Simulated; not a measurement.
# Al⁺ in [Ne] 3s2: an all-electron calculation

Wanted: eigenvalues, radial structure and energy terms of the aluminium ion Al+.

The numbers are computed with a radial shooting solver on a logarithmic mesh, Libxc functionals (non-relativistic Kohn-Sham, PBE, spin-polarised, spherical densities, point nucleus), except any that are marked as measured or tabulated.

## (1) The atom as given

- element: aluminium (Z = 13)
- charge: +1
- electrons: 12
- configuration: [Ne] 3s2

Outer shells as boxes (Hund's rule):

Al⁺
```
[Ne] core
3s [↑↓]
```

## (2) Self-consistent calculation

The run's settings:

```text
Z 13
configuration [Ne] 3s2 3p0 4s0 3d0 4f0
relativity non-relativistic
functional pbe,pbe
spin polarised
nucleus point
```

Q: Predict the outcome of this run.

As calculated:

```
                        quantity                   value
                    total energy      -242.01288 hartree
exchange-correlation share of it                  7.52 %
                            −T/E                  0.9984
          highest occupied level          3s, -14.785 eV
    most extended occupied level  3s up, <r> = 2.38 bohr
 radius at density 0.001 e/bohr³               3.89 bohr
    maxima of the radial density                       2
         ionisation energy, NIST        18.829 (exp.) eV
```

The radial density shows 2 maxima for 3 occupied principal shells; where shells overlap, one shows as a shoulder or not at all. −T/E = 0.9984, near the virial value of 1. Minus the highest eigenvalue, 14.785 eV, is 79 % of the tabulated ionisation energy (18.829 eV); the potential of a semilocal functional falls off too fast, so its top eigenvalue is too shallow. 

**Sources of the measured values.**

NIST reports: ionisation energy of Al⁺ 18.8285 eV.

Timing: the run behind this took 0.08 s on one thread (processor not recorded).
